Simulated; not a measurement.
# BaTiO3: random displacements

Aim: for BaTiO3, compute energies and forces of randomly disturbed cells.

Program: an electronic-structure code. Level of theory: DFT PBE, scalar-relativistic, plane waves, PAW. These are calculated values, not measurements.

2 further runs of the same task are left out: 2 set aside as unsound or not needed.

**Experimental background.**

Bulk $\mathrm{BaTiO_3}$ is a cubic perovskite ($Pm\bar{3}m$) above its Curie point and tetragonal just below it. In single crystals made by solid-state growth, the permittivity at 500 kHz peaks near $136\,^{\circ}\mathrm{C}$ on cooling, while the longitudinal acoustic mode seen by Brillouin scattering jumps near $132\,^{\circ}\mathrm{C}$ [3]. The dielectric constant of a sintered ceramic also places the transition at $132\,^{\circ}\mathrm{C}$ [4]. Calorimetry on a commercial reagent gives 398 K [2], but its 25 K steps fix the transition less closely. Above the transition, the Brillouin shifts for phonons along $\langle 100\rangle$, in backscattering at 532 nm, are about 53 GHz (longitudinal) and 41 GHz (transverse) [3]. A static calculation on the ideal cubic cell finds unstable polar modes, which anharmonic motion stabilises in the hot crystal.

At room temperature the bulk is tetragonal, but fine powders can look cubic. Diffuse reflectance of nanocrystalline powders described as cubic, read from the first derivative of the spectrum, gives optical gaps of 3.20 eV for a sol-gel product calcined at $700\,^{\circ}\mathrm{C}$, with minor $\mathrm{Ba_2TiO_4}$, and 3.28 eV for a commercial nanocrystalline reference [1]. Kubelka-Munk analysis of the same samples gives gaps 0.1 to 0.2 eV lower [1], so the choice of reading matters about as much as the difference between the powders. Local off-centring of titanium, which can persist in powders that look cubic on average, tends to widen the gap relative to the ideal cubic cell.

Sources

[1] "Influence of Rapid Heat Treatment on the Photocatalytic Activity and Stability of Barium Titanates Against a Broad Range of Pollutants" (2024, doi:10.3390/molecules29225350)
[2] "Heat Capacity and Thermodynamic Functions of Titanium-Manganites of Lanthanum, Lithium and Sodium of LaLi2TiMnO6 and LaNa2TiMnO6" (2023, doi:10.3390/molecules28135194)
[3] "Precursor Phenomena of Barium Titanate Single Crystals Grown Using a Solid-State Single Crystal Growth Method Studied with Inelastic Brillouin Light Scattering and Birefringence Measurements" (2018, doi:10.3390/molecules23123171)
[4] "BaTiO3 Functional Perovskite as Photocathode in Microbial Fuel Cells for Energy Production and Wastewater Treatment" (2023, doi:10.3390/molecules28041894)

This is context; the session makes no direct comparison.

## Step 1: The system as given

Symmetry: Pm-3m, No. 221, cubic system. The conventional cell has a = 4.019 Å, b = 4.019 Å, c = 4.019 Å, α = 90.00°, β = 90.00°, γ = 90.00°. Ba (site symmetry m-3m) is surrounded by 12 O at 2.84 Å. Around Ti (site symmetry m-3m) lie 6 O at 2.01 Å. O (site symmetry 4/mmm) is surrounded by 2 Ti at 2.01 Å and 4 Ba at 2.84 Å.

As a file:

```xyz
5
Lattice="4.0193 0.0000 0.0000 0.0000 4.0193 0.0000 0.0000 0.0000 4.0193" Properties=species:S:1:pos:R:3 pbc="T T T"
Ba    2.0096    2.0096    2.0096
Ti    0.0000    0.0000    0.0000
O     2.0096    0.0000    0.0000
O     0.0000    2.0096    0.0000
O     0.0000    0.0000    2.0096
```

It is the result of an earlier relaxation at this level (volume 12.99 Å³/atom; gap on the mesh: 1.78 eV).

## Step 2: The reference cell

Reference values: F = -10159.5664 eV; pressure 0.00 GPa; largest force 0.000 eV/Å; gap on the mesh 1.78 eV. It was computed beforehand with the settings of the runs below.

## Step 3: The scan: random displacements

All atoms are moved at random with no net shift, in some cells together with a random strain.

## Step 4: Point rms move = 0.117 Å

The input, input.yaml:

```yaml
crystal:
  lattice:
    - [3.8936048443, -0.0832977409, 0.1531376761]
    - [-0.0832977409, 4.1147780198, -0.0826290274]
    - [0.1531376761, -0.0826290274, 3.9603581297]
  atoms:
    - { symbol: Ba, position: [0.482798433, 0.5039015519, 0.4739414485] }
    - { symbol: Ti, position: [-0.0167100634, 0.0073948284, 0.020470108] }
    - { symbol: O, position: [0.5024697733, -0.0043816259, 0.003623959] }
    - { symbol: O, position: [-0.0052827829, 0.4736763942, 0.0043187381] }
    - { symbol: O, position: [0.03672464, 0.0194088515, 0.4976457464] }
basis:
  ecutwfc: 420
kpoints:
  mp_grid: { grid: [8, 8, 8] }
hamiltonian:
  xc: pbe
scf:
  occupations: { method: gaussian, width: 0.05 }
output:
  forces: true
  stress: true
  eigenvalues: true
```

The run is started by

```bash
> dft run input.yaml --threads 1 --pin off --max-ram 2560MiB --backend cpu --events-out ev --progress --plain --runs-dir out
```

Log, cut to the lines that bear on the results:

```text
Warning: RAYON_NUM_THREADS=1 ignored (pool sized by the plan → 1); use --threads N
[...]
Pseudopotentials: kind: paw
Pseudopotential: Ba, paw, valence charge 10, recommended cutoff 420 eV (normal), Ba.paw
Pseudopotential: Ti, paw, valence charge 12, recommended cutoff 420 eV (normal), Ti.paw
Pseudopotential: O, paw, valence charge 6, recommended cutoff 420 eV (normal), O.paw
Functional definition: PBE
[...]
Crystal: 5 atoms, lattice volume = 63.302 Å³
Basis set: ecut = 420 eV, 1241 PW (Γ), exchange–correlation on 54×60×54 points (8 copies of the dense FFT grid, shifted against one another)
Bands: 25, of which v1, the nominal top of the filled ones, is band 20 counted from 1 (19 counted from 0)
Symmetry: 1 space group operations
Space group: P1 (ITA 1), of the structure as read, at distance tolerance 4.0e-5 Å
k-points: 260 of 512 (time reversal used)
[...]
SCF iter   1: F=—  HF=-10159.079807 eV  |F-HF|=—  |Δ(HF+E_count)|=         —  Δρ=1.72e-3  dr2=1.36e-3  ethr=1.77e-3  ⟨swp⟩=6.2  Hψ=32594  notcnv=0
[...]
SCF iter   6: F=-10159.080189 eV  HF=-10159.080189 eV  |F-HF|=1.48e-9  |Δ(HF+E_count)|=   2.53e-8  Δρ=3.91e-6  dr2=9.08e-9  ethr=2.50e-10  ⟨swp⟩=4.8  Hψ=23736  notcnv=0
[...]
SCF converged after 6 iterations
Free energy (F): -10159.080189 eV
[...]
E sigma→0 (E₀):  -10159.080189 eV
Fermi energy:    11.552804 eV
[...]
--- Forces (eV/Å), atoms counted from 1 ---
  atom   1  Ba     0.06277968     0.21942328     0.88298061
  atom   2  Ti     0.23343029     0.68769623    -0.57011538
  atom   3  O      0.46491817    -0.53344090    -0.21559728
  atom   4  O      0.17147614     0.50115247     0.00660101
  atom   5  O     -0.93259912    -0.87484511    -0.10388412
[...]
--- Stress (GPa, compression-positive) ---
       12.671855       4.739565      -9.747274
        4.739566       3.419508       4.404205
       -9.747274       4.404205       7.889537
  P = ⅓ Tr σ = 7.9936 GPa (79.936 kbar)
--- Band table (eV; the first three rows and the last of 260) ---
  k-point 0: bands = ["-45.8693", "-22.1495", "-22.1427", "-22.0876", "-14.1079", "-6.4443", "-5.7421", "-5.6474", "0.5430", "0.6353", "0.8846", "7.9148", "8.2827", "8.3905", "9.0505", "9.1811", "9.4797", "9.9111", "10.2949", "10.3667", "12.4269", "12.7057", "12.9410", "14.5853"]
[...]
```

It took 41 s on 1 thread of Arm Neoverse V2, shared host; peak memory 0.64 GiB.

## Step 5: rms move = 0.106 Å

The input, input.yaml:

```yaml
crystal:
  lattice:
    - [4.0650645289, -0.0112255309, 0.0394142625]
    - [-0.0112255309, 3.9991284118, 0.0159099747]
    - [0.0394142625, 0.0159099747, 4.0834644529]
  atoms:
    - { symbol: Ba, position: [0.4822858815, 0.5065632472, 0.5219074675] }
    - { symbol: Ti, position: [0.0198622068, 0.0011377181, -0.0146142668] }
    - { symbol: O, position: [0.5043900757, 0.0087974768, -0.0023686467] }
    - { symbol: O, position: [0.0202787283, 0.4759258064, -0.0103904151] }
    - { symbol: O, position: [-0.0268168922, 0.0075757514, 0.5054658611] }
basis:
  ecutwfc: 420
kpoints:
  mp_grid: { grid: [8, 8, 8] }
hamiltonian:
  xc: pbe
scf:
  occupations: { method: gaussian, width: 0.05 }
output:
  forces: true
  stress: true
  eigenvalues: true
  write_density: true
  write_potential: true
  elf: true
  volumetric_format: npy
```

The run is started by

```bash
> dft run input.yaml --threads 1 --pin off --max-ram 2560MiB --backend cpu --events-out ev --progress --plain --runs-dir out
```

Log:

```text
Warning: RAYON_NUM_THREADS=1 ignored (pool sized by the plan → 1); use --threads N
Engine: dft, aarch64-unknown-linux-gnu
Pseudopotentials: kind: paw
Pseudopotential: Ba, paw, valence charge 10, recommended cutoff 420 eV (normal), Ba.paw
Pseudopotential: Ti, paw, valence charge 12, recommended cutoff 420 eV (normal), Ti.paw
Pseudopotential: O, paw, valence charge 6, recommended cutoff 420 eV (normal), O.paw
Functional definition: PBE
  parameter kappa = 0.804
  parameter beta = 0.06672455060314922
  exchange = pbe_x(kappa = kappa, mu = beta*pi^2/3)
  correlation = pbe_c(beta = beta)
Crystal: 5 atoms, lattice volume = 66.376 Å³
Basis set: ecut = 420 eV, 1315 PW (Γ), exchange–correlation on 60×54×60 points (8 copies of the dense FFT grid, shifted against one another)
Bands: 25, of which v1, the nominal top of the filled ones, is band 20 counted from 1 (19 counted from 0)
Symmetry: 1 space group operations
Space group: P1 (ITA 1), of the structure as read, at distance tolerance 4.0e-5 Å
k-points: 260 of 512 (time reversal used)
Non-local potential: Ba, projectors of the file, l = 0: 3, l = 1: 2, l = 2: 2, l = 3: 2
Non-local potential: Ti, projectors of the file, l = 0: 3, l = 1: 2, l = 2: 3, l = 3: 1
Non-local potential: O, projectors of the file, l = 0: 2, l = 1: 2, l = 2: 1
PAW form: soft (Blöchl's): semilocal exchange-correlation on the pseudo side does not see the compensation charge
PAW one-centre angular grid: Ba, 194 points (default); XC on 64 Gauss nodes
PAW one-centre angular grid: Ti, 590 points (default); XC on 64 Gauss nodes
PAW one-centre angular grid: O, 110 points (default); XC on 64 Gauss nodes
Initial density: superposition of atomic densities (neutral atoms: chi_scale 0, normalization atom), corrected by the library's trained network
Initial wavefunctions: pseudopotential atomic-orbital guess
Functional: x = pbe(κ = 0.804, μ = 0.2195149727645171), c = pbe(β = 0.06672455060314922)
SCF iter   1: F=—  HF=-10159.347645 eV  |F-HF|=—  |Δ(HF+E_count)|=         —  Δρ=1.65e-3  dr2=1.38e-3  ethr=1.77e-3  ⟨swp⟩=6.0  Hψ=32273  notcnv=0
preconditioner: auto → Resta (q_TF=auto, 2.507 Å⁻¹)  ε∞=5.9  [insulator: Δε(μ)=1.772 eV  Ē_g=11.677 eV  σ=0.050 eV  W_gap=1.00  n_scr=18 (ndim 8)  ℏωp=25.8 eV  f_vac=0.000  D(μ)=0.00/eV (n_scr^D=0)  ε∞_Penn≈5.9]
SCF iter   2: F=—  HF=-10159.347928 eV  |F-HF|=—  |Δ(HF+E_count)|=   2.83e-4  Δρ=8.06e-4  dr2=3.66e-4  ethr=3.44e-6  ⟨swp⟩=2.1  Hψ=13109  notcnv=0
SCF iter   3: F=—  HF=-10159.348071 eV  |F-HF|=—  |Δ(HF+E_count)|=   1.43e-4  Δρ=1.23e-4  dr2=1.77e-5  ethr=9.14e-7  ⟨swp⟩=2.9  Hψ=10014  notcnv=0
SCF iter   4: F=—  HF=-10159.348117 eV  |F-HF|=—  |Δ(HF+E_count)|=   4.66e-5  Δρ=4.45e-5  dr2=1.10e-6  ethr=4.44e-8  ⟨swp⟩=2.1  Hψ=11093  notcnv=0
SCF iter   5: F=—  HF=-10159.348118 eV  |F-HF|=—  |Δ(HF+E_count)|=   1.71e-7  Δρ=1.50e-5  dr2=1.32e-7  ethr=2.75e-9  ⟨swp⟩=2.3  Hψ=11041  notcnv=0
SCF iter   6: F=-10159.348118 eV  HF=-10159.348118 eV  |F-HF|=6.31e-10  |Δ(HF+E_count)|=   1.04e-8  Δρ=3.79e-6  dr2=7.27e-9  ethr=2.50e-10  ⟨swp⟩=11.8  Hψ=49914  notcnv=0
SCF 1 converged in 6 iterations: F = -10159.348118 eV  dr2 = 7.27e-9
SCF converged after 6 iterations
Free energy (F): -10159.348118 eV
Harris-Foulkes:  -10159.348118 eV  (|F-HF|=6.31e-10)
Internal energy: -10159.348118 eV  (E = F + TS)
E sigma→0 (E₀):  -10159.348118 eV
Fermi energy:    10.741452 eV
--- Per-component energies (eV) ---
  E_band       = -159.642744
  E_kinetic    = 967.371044
  E_local      = -2153.562205  (includes V_loc(G=0)·N_el)
  E_nonlocal   = 203.541935
  E_hartree    = 838.320059
  E_xc         = -490.705923
  E_vxc        = -545.087171  (∫ρ·V_xc dr)
  E_paw        = -6744.213969  (= ΣΔE_a)
  E_vpaw       = -308.556177  (= ΣTr[D̂ρ^β])
  E_aug_tail   = 0.007382  (compensation charges beyond the density's cutoff)
  E_ewald      = -2780.106440
  E_smearing   = -0.000000  (= −TS)
  E_closure    = 0.000000  (closes the sum)
  Σ components = -10159.348118   (vs F -10159.348118, Δ=0.00e0)
--- Forces (eV/Å), atoms counted from 1 ---
  atom   1  Ba     0.71401522    -0.17645253    -0.74997728
  atom   2  Ti    -0.36171308     0.57010473     0.09125492
  atom   3  O     -0.75311642    -0.60480946     0.12784886
  atom   4  O     -0.27731240     0.76451277     0.33198848
  atom   5  O      0.67809932    -0.55336370     0.19889168
  max |Σ_I F_I| component: 2.74e-5 eV/Å
--- Stress (GPa, compression-positive) ---
       -2.440239       0.391853      -3.662966
        0.391853       1.132225      -0.511437
       -3.662965      -0.511437      -2.836382
  P = ⅓ Tr σ = -1.3815 GPa (-13.815 kbar)
--- Band table (eV; the first three rows and the last of 260) ---
  k-point 0: bands = ["-46.7791", "-23.0253", "-22.9962", "-22.9743", "-14.9067", "-6.9739", "-6.3456", "-6.1894", "-0.1341", "-0.0668", "-0.0540", "7.4208", "7.5438", "7.5886", "8.6342", "8.6614", "8.7695", "9.4380", "9.5743", "9.6234", "11.6370", "11.7920", "11.9454", "13.6947", "13.7671"]
  k-point 1: bands = ["-46.7790", "-23.0252", "-22.9993", "-22.9765", "-14.8929", "-6.9923", "-6.3339", "-6.1807", "-0.0994", "-0.0425", "-0.0194", "7.2407", "7.4822", "7.5298", "8.4443", "8.6066", "8.6768", "9.1518", "9.5040", "9.5745", "11.6866", "11.9788", "12.0404", "13.7425", "14.1224"]
  k-point 2: bands = ["-46.7787", "-23.0251", "-23.0090", "-22.9793", "-14.8592", "-7.0602", "-6.3118", "-6.1232", "-0.0425", "0.0095", "0.0978", "6.7607", "7.3481", "7.4175", "8.1638", "8.4008", "8.4591", "8.6507", "9.3276", "9.3690", "11.7257", "12.4397", "12.4844", "13.7404", "14.7906"]
  k-point 259: bands = ["-46.7769", "-23.0720", "-23.0301", "-23.0099", "-14.6782", "-6.2034", "-6.0805", "-6.0161", "-0.7620", "-0.7080", "-0.6883", "5.4525", "6.0266", "6.3504", "7.3116", "7.4964", "7.6515", "9.7394", "9.8073", "9.8459", "13.7009", "13.8560", "13.9553", "16.2483", "16.4354"]
```

Wall time 57 s (1 thread of Arm Neoverse V2, shared host); peak memory 0.58 GiB.

Density in a lattice plane of the grid's cell (edges 4.07 and 4.08 Å, at 0.001 of the third edge), which holds Ti and O.

Values in e/Å³, 12 rows by 12 columns:
```
8.54 7.24 2.72 0.60 0.97 3.16 5.05 3.53 1.07 0.43 1.13 4.98
3.27 2.55 0.84 0.29 0.43 0.97 1.43 1.05 0.45 0.24 0.40 1.55
0.75 0.55 0.27 0.15 0.17 0.25 0.30 0.25 0.17 0.16 0.29 0.55
1.53 0.87 0.35 0.14 0.08 0.08 0.09 0.08 0.10 0.22 0.62 1.31
5.18 2.45 0.65 0.18 0.07 0.05 0.05 0.06 0.11 0.39 1.64 4.43
7.14 3.57 0.84 0.20 0.06 0.04 0.04 0.05 0.12 0.46 2.28 6.21
4.68 2.25 0.61 0.17 0.06 0.04 0.04 0.05 0.10 0.34 1.39 3.84
1.22 0.73 0.30 0.12 0.08 0.07 0.08 0.07 0.09 0.18 0.48 1.01
0.50 0.37 0.20 0.13 0.16 0.23 0.27 0.22 0.14 0.13 0.22 0.39
1.83 1.31 0.44 0.24 0.42 0.93 1.30 0.92 0.39 0.20 0.28 0.90
6.97 5.52 1.85 0.51 0.96 3.10 4.81 3.24 0.98 0.39 0.87 3.83
9.92 8.85 3.68 0.78 1.38 4.97 7.40 5.39 1.52 0.55 1.68 6.71
```
Columns run along the first of these edges and rows up along the second, over one cell in 12 and 12 even steps from the bottom left corner. Atoms in the plane (fractional): Ti at (0.02, 0.99), O at (0.50, 1.00), O at (0.97, 0.51).

ELF in the same plane.

Ten even steps from ' ' (0.00) to '@' (0.82):
```
    --**##==::==@@@@%%**++**%%@@@@##--::++####--
++++**##**--::==%%@@@@@@%%@@@@@@@@**::..--**##**
######**==::..--##@@@@@@@@@@@@@@##==::....--**##
======--......::++##%%@@@@%%%%##==::..  ....::==
--::::..........::==++******++--::......::::----
****++==--::........::----::....  ..::==**######
@@@@@@%%**==::..                  ::==##%%@@@@@@
%%@@@@@@%%**--..                ..--**%%@@@@@@%%
++##@@@@@@##==::                ::++%%@@@@@@##++
==##@@@@@@##++::                ::++%%@@@@%%**==
**%%@@@@@@##==..                ::++##@@@@@@%%**
@@@@@@@@%%**--..                ..--**%%@@@@@@@@
@@@@@@%%**==::                    ..==**%%@@@@@@
##****==--::..  ....::----::....    ..--++**####
::::::..........--==++******++--....  ..::::::::
----::..    ..--++##%%@@@@%%%%**==::..    ....::
####**==::....==%%@@@@@@@@@@@@@@##==::  ..::==**
####%%##++::::++@@@@@@@@@@@@@@@@@@**::..::++####
::--++##**--::++@@@@%%##****%%@@@@##--::==####++
    ::**##==::++@@@@##++--==##@@@@##--::++##**::
```
Columns run along the first of these edges and rows up along the second, over one cell in 24 and 20 even steps from the bottom left corner. Atoms in the plane (fractional): Ti at (0.02, 0.99), O at (0.50, 1.00), O at (0.97, 0.51).

Both are smooth fields of the valence electrons: close to the nuclei they are not physical.

Maxima of ELF outside the ion cores: 0.84 in the shell around O, 0.6 Å from O; 0.83 beside O, off the lines to its neighbours, 0.7 Å from O.

## Step 6: Results of the scan

The scan, with free energies counted from the undisturbed cell:

```
rms move (Å)  ΔE (meV/atom)  largest force (eV/Å)  shortest distance (Å)  pressure (GPa)  gap on the mesh (eV)
       0.000            0.0                  0.00                   2.01             0.0                  1.78
       0.106           43.7                  1.05                   1.90            -1.4                  1.79
       0.117           97.3                  1.28                   1.88             8.0                  1.75
```

## Step 7: Results

```
      quantity                                    value
costliest cell  97.3 meV/atom at an rms move of 0.117 Å
```

**Reading.** The cost runs from 43.7 to 97.3 meV/atom. Energy over the square of the rms move lies between 3.9 and 7.1 eV/Å² per atom; a harmonic solid under isotropic random moves would keep it roughly constant, while strain and close contacts change it. The gap on the mesh stays between 1.75 and 1.79 eV.
